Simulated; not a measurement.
**GaP: rattled cells**

Aim: for GaP, see what random moves of the atoms cost.

Method: DFT r2SCAN, scalar-relativistic, plane waves, PAW.

## 1. The structure to begin with

It takes space group F-43m (No. 216, cubic). Conventional cell: a = 5.450 Å, b = 5.450 Å, c = 5.450 Å, α = 90.00°, β = 90.00°, γ = 90.00°. Around Ga (site symmetry -43m) lie 4 P at 2.36 Å. Around P (site symmetry -43m) lie 4 Ga at 2.36 Å.

As a file:

```xyz
8
Lattice="5.4505 0.0000 0.0000 0.0000 -5.4505 0.0000 0.0000 0.0000 -5.4505" Properties=species:S:1:pos:R:3 pbc="T T T"
Ga    0.0000   -2.7252   -2.7252
Ga    2.7252    0.0000   -2.7252
Ga    2.7252   -2.7252    0.0000
Ga    0.0000    0.0000    0.0000
P     4.0879   -4.0879   -4.0879
P     1.3626   -1.3626   -4.0879
P     1.3626   -4.0879   -1.3626
P     4.0879   -1.3626   -1.3626
```

No relaxation comes first: the listed cell is the starting point.

## 2. Zero of energy

Reference values: F = -18201.9389 eV; pressure 0.04 GPa; largest force 0.000 eV/Å; gap on the mesh 1.85 eV. It was computed beforehand with the settings of the runs below.

## 3. Setting up rattled cells

All atoms are moved at random with no net shift, in some cells together with a random strain.

## 4. Point rms move = 0.095 Å

The input, input.yaml:

```yaml
crystal:
  lattice:
    - [5.4131545719, -0.0212286241, 0.1687340714]
    - [0.0212286241, -5.5339047417, -0.0378100487]
    - [-0.1687340714, -0.0378100487, -5.4305506857]
  atoms:
    - { symbol: Ga, position: [-0.0095938474, 0.4983991551, 0.5026202115] }
    - { symbol: Ga, position: [0.5056622117, 0.0094841588, 0.5175537729] }
    - { symbol: Ga, position: [0.4896609939, 0.4867707846, 0.0220382177] }
    - { symbol: Ga, position: [-0.0077817512, -0.0065977003, -0.0218184531] }
    - { symbol: P, position: [0.7526594826, 0.7509415971, 0.7406867414] }
    - { symbol: P, position: [0.2545202475, 0.2541840064, 0.7386450753] }
    - { symbol: P, position: [0.2607005315, 0.7460396516, 0.2484090441] }
    - { symbol: P, position: [0.7541721314, 0.2607783467, 0.2518653902] }
basis:
  ecutwfc: 500
kpoints:
  mp_grid: { grid: [6, 6, 6] }
hamiltonian:
  xc: r2scan
scf:
  occupations: { method: gaussian, width: 0.05 }
output:
  forces: true
  stress: true
  eigenvalues: true
  write_density: true
  write_potential: true
  elf: true
  volumetric_format: npy
```

Launch:

```bash
$ dft run input.yaml --threads 2 --pin off --max-ram 5120MiB --backend cpu --events-out ev --progress --plain --runs-dir out
```

Standard output (excerpt; [...] marks lines left out):

```text
Warning: RAYON_NUM_THREADS=2 ignored (pool sized by the plan → 2); use --threads N
[...]
Pseudopotentials: kind: paw
Pseudopotential: Ga, paw, valence charge 13, recommended cutoff 500 eV (meta_gga), Ga.paw
Pseudopotential: P, paw, valence charge 5, recommended cutoff 500 eV (meta_gga), P.paw
Functional definition: r2SCAN
[...]
Crystal: 8 atoms, lattice volume = 162.509 Å³
Basis set: ecut = 500 eV, 4119 PW (Γ), exchange–correlation on 160×180×160 points (64 copies of the dense FFT grid, shifted against one another)
Bands: 44, of which v1, the nominal top of the filled ones, is band 36 counted from 1 (35 counted from 0)
Symmetry: 1 space group operations
Space group: P1 (ITA 1), of the structure as read, at distance tolerance 5.5e-5 Å
k-points: 112 of 216 (time reversal used)
[...]
SCF iter   1: F=—  HF=-18201.196516 eV  |F-HF|=—  |Δ(HF+E_count)|=         —  Δρ=8.68e-3  dr2=7.20e-2  dr2_τ=3.18e-2  ethr=1.77e-3  ⟨swp⟩=8.6  Hψ=24145  notcnv=0
[...]
SCF iter   8: F=-18201.230055 eV  HF=-18201.230055 eV  |F-HF|=7.23e-9  |Δ(HF+E_count)|=   2.61e-8  Δρ=2.86e-6  dr2=9.48e-9  dr2_τ=2.81e-10  ethr=1.39e-10  ⟨swp⟩=16.6  Hψ=38955  notcnv=0
[...]
SCF converged after 8 iterations
Free energy (F): -18201.230055 eV
[...]
E sigma→0 (E₀):  -18201.230055 eV
Fermi energy:    7.675948 eV
[...]
--- Forces (eV/Å), atoms counted from 1 ---
  atom   1  Ga     0.77570247    -1.09941225     0.44767007
  atom   2  Ga    -0.26552298    -0.09354828     1.48505373
  atom   3  Ga    -0.07690569    -1.05282618     1.24170347
  atom   4  Ga     0.97680319    -0.72935018    -1.07579778
  atom   5  P     -0.55380397     1.25973539    -0.72340767
  atom   6  P     -0.32889947     0.40327694    -0.99143069
  atom   7  P     -0.82917920    -0.61831749    -0.43161662
  atom   8  P      0.30180574     1.93046671     0.04781611
[...]
--- Stress (GPa, compression-positive) ---
        2.369288       2.097999      -6.657335
        2.097999       0.198550      -0.175952
       -6.657335      -0.175952       1.494161
  P = ⅓ Tr σ = 1.3540 GPa (13.540 kbar)
--- Band table (eV; the first three rows and the last of 112) ---
[...]
```

Wall time 89 s (2 threads of Arm Neoverse V2, shared host); peak memory 1.1 GiB.

Density in a lattice plane of the grid's cell (edges 5.42 and 5.43 Å, at 0.009 of the third edge), which holds Ga.

Ten even steps from '0' (0.01 e/Å³) to '9' (43.57 e/Å³):
```
730000000000000000000015
100000000000000000000001
000000000000000000000000
000000000000000000000000
000000000000000000000000
000000000000000000000000
000000000000000000000000
000000000000110000000000
000000000003751000000000
000000000015961000000000
000000000001310000000000
000000000000000000000000
000000000000000000000000
000000000000000000000000
000000000000000000000000
000000000000000000000000
000000000000000000000000
000000000000000000000000
210000000000000000000001
841000000000000000000016
```
Columns run along the first of these edges and rows up along the second, over one cell in 24 and 20 even steps from the bottom left corner. Atoms in the plane (fractional): Ga at (0.51, 0.52), Ga at (0.99, 0.98).

ELF in the same plane.

Values, 12 rows by 12 columns:
```
0.03 0.15 0.28 0.35 0.18 0.06 0.02 0.03 0.12 0.32 0.26 0.11
0.23 0.27 0.48 0.53 0.38 0.20 0.10 0.13 0.26 0.44 0.39 0.27
0.27 0.38 0.55 0.58 0.53 0.38 0.26 0.32 0.44 0.48 0.48 0.35
0.11 0.21 0.39 0.54 0.50 0.28 0.23 0.27 0.41 0.48 0.32 0.18
0.03 0.07 0.20 0.38 0.29 0.16 0.03 0.12 0.27 0.36 0.16 0.05
0.01 0.02 0.08 0.24 0.23 0.08 0.16 0.06 0.23 0.25 0.09 0.02
0.02 0.03 0.10 0.29 0.28 0.19 0.11 0.19 0.29 0.35 0.19 0.06
0.06 0.09 0.23 0.43 0.47 0.30 0.23 0.29 0.48 0.52 0.39 0.19
0.20 0.26 0.41 0.48 0.48 0.34 0.21 0.30 0.49 0.57 0.54 0.36
0.23 0.30 0.46 0.46 0.32 0.15 0.07 0.14 0.34 0.52 0.51 0.31
0.13 0.21 0.30 0.33 0.15 0.04 0.02 0.05 0.17 0.36 0.29 0.20
0.13 0.09 0.23 0.24 0.08 0.02 0.01 0.02 0.08 0.24 0.23 0.06
```
Columns run along the first of these edges and rows up along the second, over one cell in 12 and 12 even steps from the bottom left corner. Atoms in the plane (fractional): Ga at (0.51, 0.52), Ga at (0.99, 0.98).

Both are smooth fields of the valence electrons: close to the nuclei they are not physical.

Maxima of ELF outside the ion cores: 0.92 on the P–Ga line, 1.0 Å from P.

## 5. rms move = 0.110 Å

The input, input.yaml:

```yaml
crystal:
  lattice:
    - [5.5918863266, 0.1892110405, -0.0728403749]
    - [-0.1892110405, -5.5718038785, 0.1994842599]
    - [0.0728403749, 0.1994842599, -5.6393374094]
  atoms:
    - { symbol: Ga, position: [0.0023151593, 0.5175753177, 0.4958472711] }
    - { symbol: Ga, position: [0.4973817225, 0.0190965825, 0.5053004326] }
    - { symbol: Ga, position: [0.4976253287, 0.5112485499, -0.0058700003] }
    - { symbol: Ga, position: [0.0212695841, -0.001605299, -0.0085982586] }
    - { symbol: P, position: [0.7644139154, 0.7426732475, 0.7491345195] }
    - { symbol: P, position: [0.2460677255, 0.2288286701, 0.7568602173] }
    - { symbol: P, position: [0.2410479628, 0.7542746734, 0.2484676094] }
    - { symbol: P, position: [0.7298786017, 0.2279082578, 0.2588582091] }
basis:
  ecutwfc: 500
kpoints:
  mp_grid: { grid: [6, 6, 6] }
hamiltonian:
  xc: r2scan
scf:
  occupations: { method: gaussian, width: 0.05 }
output:
  forces: true
  stress: true
  eigenvalues: true
```

Launch:

```bash
$ dft run input.yaml --threads 2 --pin off --max-ram 5120MiB --backend cpu --events-out ev --progress --plain --runs-dir out
```

Standard output (excerpt; [...] marks lines left out):

```text
[...]
SCF converged after 8 iterations
Free energy (F): -18200.601954 eV
[...]
E sigma→0 (E₀):  -18200.601954 eV
Fermi energy:    6.674362 eV
[...]
--- Forces (eV/Å), atoms counted from 1 ---
  atom   1  Ga    -0.42964285     1.52929570     0.25872921
  atom   2  Ga    -0.13784731     1.61116738    -0.41610590
  atom   3  Ga     0.13510242     0.66575692    -0.44221096
  atom   4  Ga    -1.41937130     0.67759842    -1.45449352
  atom   5  P     -0.92234560    -0.59578467    -0.12285751
  atom   6  P      0.41677399    -2.08755955     0.68064076
  atom   7  P      0.68308472    -0.11842872     0.19165789
  atom   8  P      1.67423050    -1.68207162     1.30466653
[...]
--- Stress (GPa, compression-positive) ---
       -3.535147      -4.494119       3.849967
       -4.494119      -2.987486       2.239772
        3.849967       2.239772      -3.384807
  P = ⅓ Tr σ = -3.3025 GPa (-33.025 kbar)
--- Band table (eV; the first three rows and the last of 112) ---
[...]
```

Run time: 87 s. Hardware: 2 threads of Arm Neoverse V2, shared host; peak memory 1.2 GiB.

## 6. rms move = 0.097 Å

The input, input.yaml:

```yaml
crystal:
  lattice:
    - [5.1637542546, 0.1317858243, -0.0273190717]
    - [-0.1317858243, -5.3758649256, 0.0432079847]
    - [0.0273190717, 0.0432079847, -5.6222854835]
  atoms:
    - { symbol: Ga, position: [0.0009494805, 0.5167815246, 0.4965161532] }
    - { symbol: Ga, position: [0.4892406487, 0.0087721743, 0.499607403] }
    - { symbol: Ga, position: [0.5031937099, 0.5078783842, -0.0033228676] }
    - { symbol: Ga, position: [0.0029340169, -0.0139649231, -0.0011209297] }
    - { symbol: P, position: [0.7475014259, 0.7443290818, 0.758517247] }
    - { symbol: P, position: [0.2431611471, 0.246105855, 0.7551994224] }
    - { symbol: P, position: [0.2325457741, 0.7392033748, 0.2564238847] }
    - { symbol: P, position: [0.7804737969, 0.2508945285, 0.238179687] }
basis:
  ecutwfc: 500
kpoints:
  mp_grid: { grid: [6, 6, 6] }
hamiltonian:
  xc: r2scan
scf:
  occupations: { method: gaussian, width: 0.05 }
output:
  forces: true
  stress: true
  eigenvalues: true
```

Launch:

```bash
$ dft run input.yaml --threads 2 --pin off --max-ram 5120MiB --backend cpu --events-out ev --progress --plain --runs-dir out
```

Standard output (excerpt; [...] marks lines left out):

```text
Warning: RAYON_NUM_THREADS=2 ignored (pool sized by the plan → 2); use --threads N
[...]
[... 4 set-up lines as earlier in the session ...]
[...]
Crystal: 8 atoms, lattice volume = 155.962 Å³
Basis set: ecut = 500 eV, 3963 PW (Γ), exchange–correlation on 160×160×180 points (64 copies of the dense FFT grid, shifted against one another)
Bands: 44, of which v1, the nominal top of the filled ones, is band 36 counted from 1 (35 counted from 0)
[... 1 set-up line as earlier in the session ...]
Space group: P1 (ITA 1), of the structure as read, at distance tolerance 5.4e-5 Å
k-points: 112 of 216 (time reversal used)
[...]
SCF converged after 8 iterations
Free energy (F): -18200.993307 eV
[...]
E sigma→0 (E₀):  -18200.993307 eV
Fermi energy:    8.186204 eV
[...]
--- Forces (eV/Å), atoms counted from 1 ---
  atom   1  Ga    -0.84479252     1.79976042    -1.83517902
  atom   2  Ga     0.87150047     0.04186076     0.20260905
  atom   3  Ga    -0.38638291     1.26765999    -1.18616333
  atom   4  Ga     0.28258331    -0.17554106    -0.35599576
  atom   5  P     -0.25271137    -0.85241267     1.63203989
  atom   6  P      0.18485001    -0.62445908     0.60339093
  atom   7  P      2.07597754    -1.47195333     1.42506644
  atom   8  P     -1.93102754     0.01508215    -0.48575687
[...]
--- Stress (GPa, compression-positive) ---
        7.671045      -6.567714       3.006691
       -6.567714       5.846192       0.479324
        3.006691       0.479324       1.445108
  P = ⅓ Tr σ = 4.9874 GPa (49.874 kbar)
--- Band table (eV; the first three rows and the last of 112) ---
[...]
```

It took 66 s on 2 threads of Arm Neoverse V2, shared host; peak memory 1.1 GiB.

[end of part 1 of 2]
